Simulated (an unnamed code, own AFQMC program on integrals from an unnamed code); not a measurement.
# WH (quartet): quantum Monte Carlo beside coupled cluster at distance W1–H2 = 3.126 Å, def2-TZVP

How near does AFQMC come to the top of the ladder for WH (quartet)?

Computed with the unnamed code, Gaussian basis, and an in-house AFQMC program on its integrals; all values are calculated. Level: def2-TZVP, frozen cores.

To be run: PBE (unrestricted); r2SCAN (unrestricted); PBE0 (unrestricted); B3LYP (unrestricted); wB97M-V (unrestricted); B2PLYP (unrestricted); CCSD(T) on UHF; CCSDT(Q) on UHF; Phaseless AFQMC, single-determinant trial on UHF; CCSD(T) on ROHF; Phaseless AFQMC, CISD trial on ROHF; Phaseless AFQMC, single-determinant trial on ROHF.

6 further runs of the same task are left out: 2 for a known fault of the program, 4 that didn't finish.

**1. What is computed**

The geometry derives from a PBE0/def2-TZVP stationary point (not a proven minimum). One bond is set to the value named and the two fragments are kept rigid. No spin-orbit coupling is included. Elements past krypton take def2 core potentials.

2 atoms, charge 0, spin multiplicity 4.

Atoms are counted from 1 here; the program's logs count them from 0.

No contacts short enough for the rule that draws bonds.

**2. PBE (unrestricted)**

Contents of in.yaml:

```yaml
crystal:
  periodic: [false, false, false]
  atoms:
    - {symbol: W, position_ang: [0.000000, 0.000000, 0.000000]}
    - {symbol: H, position_ang: [0.000000, 0.000000, 3.126000]}
basis:
  gaussian: {orbitals: def2-TZVP}
magnetization: {spin_polarized: true, initial_magnetization: 3}
hamiltonian: {xc: {name: PBE}}
output: {orbitals: {seedname: orbitals}}
```

Started as:

```bash
$ dft run in.yaml --threads 1 --pin off --events-out ev --progress --plain --max-ram 1382MiB
```

The log of the run, cut to the lines that bear on the results:

```text
Functional definition: PBE
  name "PBE"
  cite "Perdew, Burke & Ernzerhof, Phys. Rev. Lett. 77, 3865 (1996) doi:10.1103/PhysRevLett.77.3865"
  parent pbe
[...]
368 factors; their error is unknown
[...]
mean field -1835.59354208 eV, -67.4568184614 hartree, gradient 1.6e-6 eV, S^2 5.091948; 25 other end points of the search recorded, 0 dependent functions left out
reference -1835.59357387 eV, -67.4568196298 hartree; 9, 6 occupied and 37, 40 virtual orbitals, 368 factors
Total energy: -1835.59357387 eV, -67.4568196298 hartree
```

Wall time 27 s (1 thread of Arm Neoverse V2, shared host).

From the report: ⟨S²⟩ of the determinant 5.092 (pure quartet: 3.75). The determinant is far from a pure spin state, so its energy mixes those of several spin states (harmless only where they are near-degenerate, as at dissociation).

**3. r2SCAN (unrestricted)**

in.yaml, as its differences from that of step 2:

```diff
@@ -8,3 +8,2 @@
 magnetization: {spin_polarized: true, initial_magnetization: 3}
-hamiltonian: {xc: {name: PBE}}
-output: {orbitals: {seedname: orbitals}}
+hamiltonian: {xc: {name: r2SCAN}}
```

The command is unchanged.

The log of the run, cut to the lines that bear on the results:

```text
Functional definition: r2SCAN
  name "r2SCAN"
  cite "Furness, Kaplan, Ning, Perdew & Sun, J. Phys. Chem. Lett. 11, 8208 (2020) doi:10.1021/acs.jpclett.0c02405"
  cite "Furness, Kaplan, Ning, Perdew & Sun, J. Phys. Chem. Lett. 11, 9248 (2020) doi:10.1021/acs.jpclett.0c03077"
  parent r2scan
[...]
368 factors; their error is unknown
[...]
mean field -1835.91162828 eV, -67.4685079137 hartree, gradient 2.6e-6 eV, S^2 5.261469; 20 other end points of the search recorded, 0 dependent functions left out
reference -1835.91164686 eV, -67.4685085965 hartree; 9, 6 occupied and 37, 40 virtual orbitals, 368 factors
Total energy: -1835.91164686 eV, -67.4685085965 hartree
```

It took 44 s on 1 thread of Arm Neoverse V2, shared host.

From the report: ⟨S²⟩ of the determinant 5.261 (pure quartet: 3.75). The determinant is far from a pure spin state, so its energy mixes those of several spin states (harmless only where they are near-degenerate, as at dissociation).

**4. PBE0 (unrestricted)**

in.yaml, as its differences from that of step 3:

```diff
@@ -8,2 +8,3 @@
 magnetization: {spin_polarized: true, initial_magnetization: 3}
-hamiltonian: {xc: {name: r2SCAN}}
+hamiltonian: {xc: {name: PBE0}}
+output: {orbitals: {seedname: orbitals}}
```

Same command.

The log of the run, cut to the lines that bear on the results:

```text
Functional definition: PBE0
  name "PBE0"
  cite "Adamo & Barone, J. Chem. Phys. 110, 6158 (1999) doi:10.1063/1.478522"
  cite "Perdew, Burke & Ernzerhof, Phys. Rev. Lett. 77, 3865 (1996) doi:10.1103/PhysRevLett.77.3865"
  parent pbe
[...]
444 factors; their error is unknown
[...]
mean field -1834.50115930 eV, -67.4166741349 hartree, gradient 6.4e-6 eV, S^2 5.121023; 17 other end points of the search recorded, 0 dependent functions left out
reference -1834.50118300 eV, -67.4166750057 hartree; 9, 6 occupied and 37, 40 virtual orbitals, 444 factors
Total energy: -1834.50118300 eV, -67.4166750057 hartree
```

It took 14 s on 1 thread of Arm Neoverse V2, shared host.

From the report: ⟨S²⟩ of the determinant 5.121 (pure quartet: 3.75). The determinant is far from a pure spin state, so its energy mixes those of several spin states (harmless only where they are near-degenerate, as at dissociation).

**5. B3LYP (unrestricted)**

in.yaml, as its differences from that of step 4:

```diff
@@ -8,3 +8,2 @@
 magnetization: {spin_polarized: true, initial_magnetization: 3}
-hamiltonian: {xc: {name: PBE0}}
-output: {orbitals: {seedname: orbitals}}
+hamiltonian: {xc: {name: B3LYP}}
```

The command is unchanged.

The log of the run, cut to the lines that bear on the results:

```text
Functional definition: B3LYP
  name "B3LYP"
  cite "Stephens, Devlin, Chabalowski & Frisch, J. Phys. Chem. 98, 11623 (1994) doi:10.1021/j100096a001"
  cite "Becke, Phys. Rev. A 38, 3098 (1988) doi:10.1103/PhysRevA.38.3098"
  cite "Lee, Yang & Parr, Phys. Rev. B 37, 785 (1988) doi:10.1103/PhysRevB.37.785"
  cite "Vosko, Wilk & Nusair, Can. J. Phys. 58, 1200 (1980) doi:10.1139/p80-159"
[...]
437 factors; their error is unknown
[...]
mean field -1835.56383442 eV, -67.4557267249 hartree, gradient 6.6e-6 eV, S^2 4.922840; 17 other end points of the search recorded, 0 dependent functions left out
reference -1835.56401294 eV, -67.4557332855 hartree; 9, 6 occupied and 37, 40 virtual orbitals, 437 factors
Total energy: -1835.56401294 eV, -67.4557332855 hartree
```

Wall time 15 s (1 thread of Arm Neoverse V2, shared host).

From the report: ⟨S²⟩ of the determinant 4.923 (pure quartet: 3.75). The determinant is far from a pure spin state, so its energy mixes those of several spin states (harmless only where they are near-degenerate, as at dissociation).

**6. wB97M-V (unrestricted)**

in.yaml, as its differences from that of step 5:

```diff
@@ -8,2 +8,3 @@
 magnetization: {spin_polarized: true, initial_magnetization: 3}
-hamiltonian: {xc: {name: B3LYP}}
+hamiltonian: {xc: {name: wB97M-V}}
+output: {orbitals: {seedname: orbitals}}
```

Launched as before.

The log of the run, cut to the lines that bear on the results:

```text
Functional definition: wB97M-V
  name "wB97M-V"
  cite "Mardirossian & Head-Gordon, J. Chem. Phys. 144, 214110 (2016) doi:10.1063/1.4952647"
  cite "Becke, J. Chem. Phys. 107, 8554 (1997) doi:10.1063/1.475007"
  cite "Vydrov & Van Voorhis, J. Chem. Phys. 133, 244103 (2010) doi:10.1063/1.3521275"
  # Of w^i u^j: cxij and so on, Table III.
[...]
  gx(w, u) = 1 - cx + cx01*u + cx10*w
  gss(w, u) = css00 + css04*u^4 + css10*w + css20*w^2 + css43*w^4*u^3
  gos(w, u) = cos00 + cos10*w + (cos20 + cos21*u)*w^2 + (cos60 + cos61*u)*w^6
[...]
      + integral(e_c_pw_mod_opposite_spin*gos(b97_w_opposite, b97_u_opposite)) + vv10(b, c)
412 factors; their error is unknown
98 factors; integrals over basis functions are off by at most 2.8e-5 eV
[...]
mean field -1832.18592366 eV, -67.3315907944 hartree, gradient 6.2e-6 eV, S^2 4.824071; 10 other end points of the search recorded, 0 dependent functions left out
reference -1832.18596092 eV, -67.3315921636 hartree; 9, 6 occupied and 37, 40 virtual orbitals, 412 factors
Total energy: -1832.18596092 eV, -67.3315921636 hartree
```

Wall time 51 s (1 thread of Arm Neoverse V2, shared host).

From the report: ⟨S²⟩ of the determinant 4.824 (pure quartet: 3.75). The determinant is far from a pure spin state, so its energy mixes those of several spin states (harmless only where they are near-degenerate, as at dissociation).

**7. B2PLYP (unrestricted)**

in.yaml, as its differences from that of step 6:

```diff
@@ -8,3 +8,3 @@
 magnetization: {spin_polarized: true, initial_magnetization: 3}
-hamiltonian: {xc: {name: wB97M-V}}
-output: {orbitals: {seedname: orbitals}}
+hamiltonian: {xc: {name: B2PLYP}}
+correlation: {electrons: outside_noble_gas}
```

Launched as before.

The log of the run, cut to the lines that bear on the results:

```text
Functional definition: B2PLYP
  name "B2PLYP"
  cite "Grimme, J. Chem. Phys. 124, 034108 (2006) doi:10.1063/1.2148954"
  cite "Becke, Phys. Rev. A 38, 3098 (1988) doi:10.1103/PhysRevA.38.3098"
  cite "Lee, Yang & Parr, Phys. Rev. B 37, 785 (1988) doi:10.1103/PhysRevB.37.785"
[...]
420 factors; integrals over basis functions are off by at most 2.1e-4 eV
[...]
mean field -1828.50925303 eV, -67.1964756409 hartree, gradient 7.1e-10 eV, S^2 4.957535; 16 other end points of the search recorded, 0 dependent functions left out
4 core orbitals not correlated: weight in the atoms' cores, before any rotation towards them, 1.000 or more for the frozen orbitals, at most 0.000 for the correlated occupied ones
reference -1828.50936578 eV, -67.1964797843 hartree; 5, 2 occupied and 37, 40 virtual orbitals, 420 factors
second order -2.70475350 eV of doubles, -0.00000000 eV of singles
Total energy: -1829.23964923 eV, -67.2233172059 hartree
```

It took 18 s on 1 thread of Arm Neoverse V2, shared host.

From the report: ⟨S²⟩ of the determinant 4.958 (pure quartet: 3.75). The determinant is far from a pure spin state, so its energy mixes those of several spin states (harmless only where they are near-degenerate, as at dissociation).

**8. CCSD(T) on UHF**

in.yaml, as its differences from that of step 7:

```diff
@@ -8,3 +8,2 @@
 magnetization: {spin_polarized: true, initial_magnetization: 3}
-hamiltonian: {xc: {name: B2PLYP}}
-correlation: {electrons: outside_noble_gas}
+correlation: {method: ccsd_t, electrons: outside_noble_gas, hamiltonian_folder: ham}
```

Same command.

The log of the run, cut to the lines that bear on the results:

```text
Functional definition: HF
  name "HF"
  cite "Fock, Z. Phys. 61, 126 (1930) doi:10.1007/BF01340294"
  parent pbe
[...]
420 factors; integrals over basis functions are off by at most 2.1e-4 eV
[...]
mean field -1818.27025154 eV, -66.8201992761 hartree, gradient 5.6e-9 eV, S^2 5.041328; 33 other end points of the search recorded, 0 dependent functions left out
determinant -1818.27025154 eV, -66.8201992761 hartree, with singles and doubles -1820.80101972 eV, -66.9132032913 hartree
determinant -1818.17860812 eV, -66.8168314426 hartree, with singles and doubles -1820.66970676 eV, -66.9083776291 hartree
determinant -1818.17231057 eV, -66.8166000120 hartree, with singles and doubles -1820.76064252 eV, -66.9117194568 hartree
determinant -1818.16361045 eV, -66.8162802883 hartree, with singles and doubles -1820.72995891 eV, -66.9105918550 hartree
[...]
determinant -1818.17231057 eV, -66.8166000120 hartree, with singles and doubles -1820.75802786 eV, -66.9116233699 hartree
determinant -1818.16361045 eV, -66.8162802883 hartree, with singles and doubles -1820.72922915 eV, -66.9105650366 hartree
determinant -1818.14537661 eV, -66.8156102073 hartree, with singles and doubles -1820.74367135 eV, -66.9110957776 hartree
determinant -1815.56956272 eV, -66.7209507926 hartree, with singles and doubles -1819.97790642 eV, -66.8829544356 hartree
4 core orbitals not correlated: weight in the atoms' cores, before any rotation towards them, 0.999 or more for the frozen orbitals, at most 0.000 for the correlated occupied ones
reference -1818.27025154 eV, -66.8201992761 hartree; 5, 2 occupied and 37, 40 virtual orbitals, 420 factors
second order -2.08193099 eV of doubles, -0.00000000 eV of singles
cycle   1  -2.54771568 eV  change   -1.4e-6 eV  update   6.5e-6
[...]
cycle   3  -2.54772329 eV  change   -3.7e-6 eV  update   5.0e-6
perturbative correction -0.12931886 eV, -0.0047523803 hartree
Total energy: -1820.94729368 eV, -66.9185787603 hartree
```

It took 13 s on 1 thread of Arm Neoverse V2, shared host.

From the report: ⟨S²⟩ of the determinant 5.041 (pure quartet: 3.75); correlation -2.6770 eV; T1 0.030; largest double amplitude 0.14. The determinant is far from a pure spin state, so its energy mixes those of several spin states (harmless only where they are near-degenerate, as at dissociation).

This run also writes the integrals to the folder ham.

**9. CCSDT(Q) on UHF**

in.yaml, as its differences from that of step 8:

```diff
@@ -8,2 +8,2 @@
 magnetization: {spin_polarized: true, initial_magnetization: 3}
-correlation: {method: ccsd_t, electrons: outside_noble_gas, hamiltonian_folder: ham}
+correlation: {method: ccsdt_q, electrons: outside_noble_gas}
```

Launched as before.

The log of the run, cut to the lines that bear on the results:

```text
Functional definition: HF
  name "HF"
  cite "Fock, Z. Phys. 61, 126 (1930) doi:10.1007/BF01340294"
  parent pbe
[...]
666 factors; integrals over basis functions are off by at most 2.1e-7 eV
[...]
mean field -1818.27025358 eV, -66.8201993512 hartree, gradient 6.6e-9 eV, S^2 5.041330; 33 other end points of the search recorded, 0 dependent functions left out
determinant -1818.27025358 eV, -66.8201993512 hartree, with singles and doubles -1820.80102404 eV, -66.9132034502 hartree
determinant -1818.17861031 eV, -66.8168315231 hartree, with singles and doubles -1820.66971168 eV, -66.9083778098 hartree
determinant -1818.17231164 eV, -66.8166000512 hartree, with singles and doubles -1820.76064731 eV, -66.9117196326 hartree
determinant -1818.16361198 eV, -66.8162803447 hartree, with singles and doubles -1820.72996439 eV, -66.9105920563 hartree
[...]
determinant -1818.17231164 eV, -66.8166000512 hartree, with singles and doubles -1820.75802967 eV, -66.9116234364 hartree
determinant -1818.16361198 eV, -66.8162803447 hartree, with singles and doubles -1820.72923197 eV, -66.9105651403 hartree
determinant -1818.14537821 eV, -66.8156102660 hartree, with singles and doubles -1820.74367164 eV, -66.9110957885 hartree
determinant -1815.56957119 eV, -66.7209511038 hartree, with singles and doubles -1819.97790757 eV, -66.8829544779 hartree
4 core orbitals not correlated: weight in the atoms' cores, before any rotation towards them, 0.999 or more for the frozen orbitals, at most 0.000 for the correlated occupied ones
reference -1818.27025358 eV, -66.8201993512 hartree; 5, 2 occupied and 37, 40 virtual orbitals, 666 factors
second order -2.08193482 eV of doubles, -0.00000000 eV of singles
cycle   1  -2.34591161 eV  change   -2.6e-1 eV  update   6.7e-2
[...]
cycle 184  -2.61954818 eV  change   -6.0e-7 eV  update   4.3e-7
perturbative correction -0.01408576 eV, -0.0005176420 hartree
Total energy: -1820.90388751 eV, -66.9169836132 hartree
```

It took 58 s on 1 thread of Arm Neoverse V2, shared host.

From the report: ⟨S²⟩ of the determinant 5.041 (pure quartet: 3.75); correlation -2.6336 eV; T1 0.118; largest double amplitude 0.23. The determinant is far from a pure spin state, so its energy mixes those of several spin states (harmless only where they are near-degenerate, as at dissociation).

**10. Phaseless AFQMC, single-determinant trial on UHF**

It reads the integrals that the CCSD(T) run on this determinant wrote.

Started as:

```bash
$ afqmc ham --method phaseless --trial hf --walkers 120 --populations 1 --least-time 40 --time-step 0.005 --steps-per-block 20 --equilibration-blocks 160 --max-blocks 600 --target-error 0.0019200000000000003 --factor-cut 1e-05 --start spin_pure --seed 3123 --taylor-order 6
```

The log of the run:

```text
orbitals 42  electrons 5 2  factors 303 of 420
reference energy -66.82019928 Eh
CCSD correlation -0.09362732 Eh in 32 cycles, weight of the determinant in the CISD state 0.8709
energy of the start -66.821897 Eh
 block  time / (1/Eh)  mean weight  energy / Eh
     1     0.100  1.0003  -66.836614
     2     0.200  1.0015  -66.848242
     3     0.300  1.0010  -66.856958
     4     0.400  1.0004  -66.866828
     5     0.500  1.0001  -66.876420
     6     0.600  0.9998  -66.882137
     7     0.700  1.0002  -66.886007
     8     0.800  0.9992  -66.897846
     9     0.900  1.0008  -66.898396
    10     1.000  1.0006  -66.902015
    15     1.500  0.9998  -66.898031
    29     2.900  1.0007  -66.904537
    43     4.300  1.0002  -66.914117
    57     5.700  0.9995  -66.915632
    71     7.100  0.9992  -66.918861
    85     8.500  0.9998  -66.929334
    99     9.900  0.9995  -66.926589
   113    11.300  0.9977  -66.919541
   127    12.700  1.0005  -66.906117
   141    14.100  1.0000  -66.923008
   155    15.500  1.0001  -66.916767
   169    16.900  1.0009  -66.896427
   183    18.300  0.9994  -66.901772
   197    19.700  0.9988  -66.915923
   211    21.100  1.0008  -66.924290
   225    22.500  0.9995  -66.909218
   239    23.900  1.0006  -66.916548
   253    25.300  0.9996  -66.915209
   267    26.700  1.0010  -66.913226
   281    28.100  1.0007  -66.904118
   295    29.500  0.9998  -66.903101
   309    30.900  1.0006  -66.918228
   323    32.300  0.9984  -66.907499
   337    33.700  0.9991  -66.911182
   351    35.100  1.0020  -66.910924
   365    36.500  1.0029  -66.903343
   379    37.900  0.9982  -66.924216
   393    39.300  1.0006  -66.909403
   407    40.700  1.0016  -66.913405
   421    42.100  1.0001  -66.917103
   435    43.500  1.0015  -66.899028
   449    44.900  1.0019  -66.929795
   463    46.300  1.0001  -66.909313
   477    47.700  1.0001  -66.915316
   491    49.100  0.9974  -66.919324
   505    50.500  0.9989  -66.898069
   519    51.900  1.0000  -66.905398
   533    53.300  0.9999  -66.899638
   547    54.700  0.9996  -66.889439
blocks merged  error / Eh  count
     1  0.000456  400
     2  0.000606  200
     4  0.000791  100
     8  0.000976  50
    16  0.001244  25
    32  0.001583  12
energy -66.909778 +/- 0.001244 Eh
```

Energy -1820.7078 ± 0.0338 eV. The run doesn't count as converged. Caveats: constraint bias not in the error; error not settled. The error still grows with block length (0.0266 to 0.0431 eV), so the bar may be too small.

**11. CCSD(T) on ROHF**

Contents of in.yaml:

```yaml
crystal:
  periodic: [false, false, false]
  atoms:
    - {symbol: W, position_ang: [0.000000, 0.000000, 0.000000]}
    - {symbol: H, position_ang: [0.000000, 0.000000, 3.126000]}
basis:
  gaussian: {orbitals: def2-TZVP}
magnetization: {spin_polarized: false, initial_magnetization: 3}
correlation: {method: ccsd_t, electrons: outside_noble_gas, hamiltonian_folder: ham}
```

Started as:

```bash
$ dft run in.yaml --threads 1 --pin off --events-out ev --progress --plain --max-ram 1382MiB
```

The log of the run, cut to the lines that bear on the results:

```text
Functional definition: HF
  name "HF"
  cite "Fock, Z. Phys. 61, 126 (1930) doi:10.1007/BF01340294"
  parent pbe
[...]
420 factors; integrals over basis functions are off by at most 2.1e-4 eV
[...]
mean field -1815.89172494 eV, -66.7327900358 hartree, gradient 7.3e-8 eV, S^2 3.750000; 51 other end points of the search recorded, 0 dependent functions left out
[...]
determinant -1815.89172494 eV, -66.7327900358 hartree, with singles and doubles -1819.00814530 eV, -66.8473163716 hartree
determinant -1815.87321976 eV, -66.7321099831 hartree, with singles and doubles -1818.99021147 eV, -66.8466573156 hartree
determinant -1815.87176223 eV, -66.7320564199 hartree, with singles and doubles -1818.99078789 eV, -66.8466784986 hartree
determinant -1815.86554323 eV, -66.7318278758 hartree, with singles and doubles -1818.98039967 eV, -66.8462967385 hartree
[...]
determinant -1813.98968408 eV, -66.6628913237 hartree, with singles and doubles -1817.03631125 eV, -66.7748528071 hartree
determinant -1812.59639370 eV, -66.6116888466 hartree, with singles and doubles -1815.48321751 eV, -66.7177776647 hartree
determinant -1812.46789388 eV, -66.6069665652 hartree, with singles and doubles -1815.86884551 eV, -66.7319492324 hartree
unrestricted determinant -1818.27025154 eV, -66.8201992761 hartree, S^2 5.0413
4 core orbitals not correlated: weight in the atoms' cores, before any rotation towards them, 1.000 or more for the frozen orbitals, at most 0.000 for the correlated occupied ones
reference -1815.45761341 eV, -66.7168367316 hartree; 5, 2 occupied and 37, 40 virtual orbitals, 420 factors
second order -2.90206744 eV of doubles, -0.04427549 eV of singles
cycle   1  -4.75428898 eV  change   -4.0e-2 eV  update   7.3e-2
[...]
cycle  25  -5.11960016 eV  change   -5.1e-6 eV  update   2.7e-6
perturbative correction -0.21874179 eV, -0.0080386124 hartree
Total energy: -1820.79595536 eV, -66.9130171795 hartree
```

It took 18 s on 1 thread of Arm Neoverse V2, shared host.

From the report: correlation -5.3383 eV; T1 0.334; largest double amplitude 0.18.

This run also writes the integrals to the folder ham.

(Part 1 of 2 ends here.)
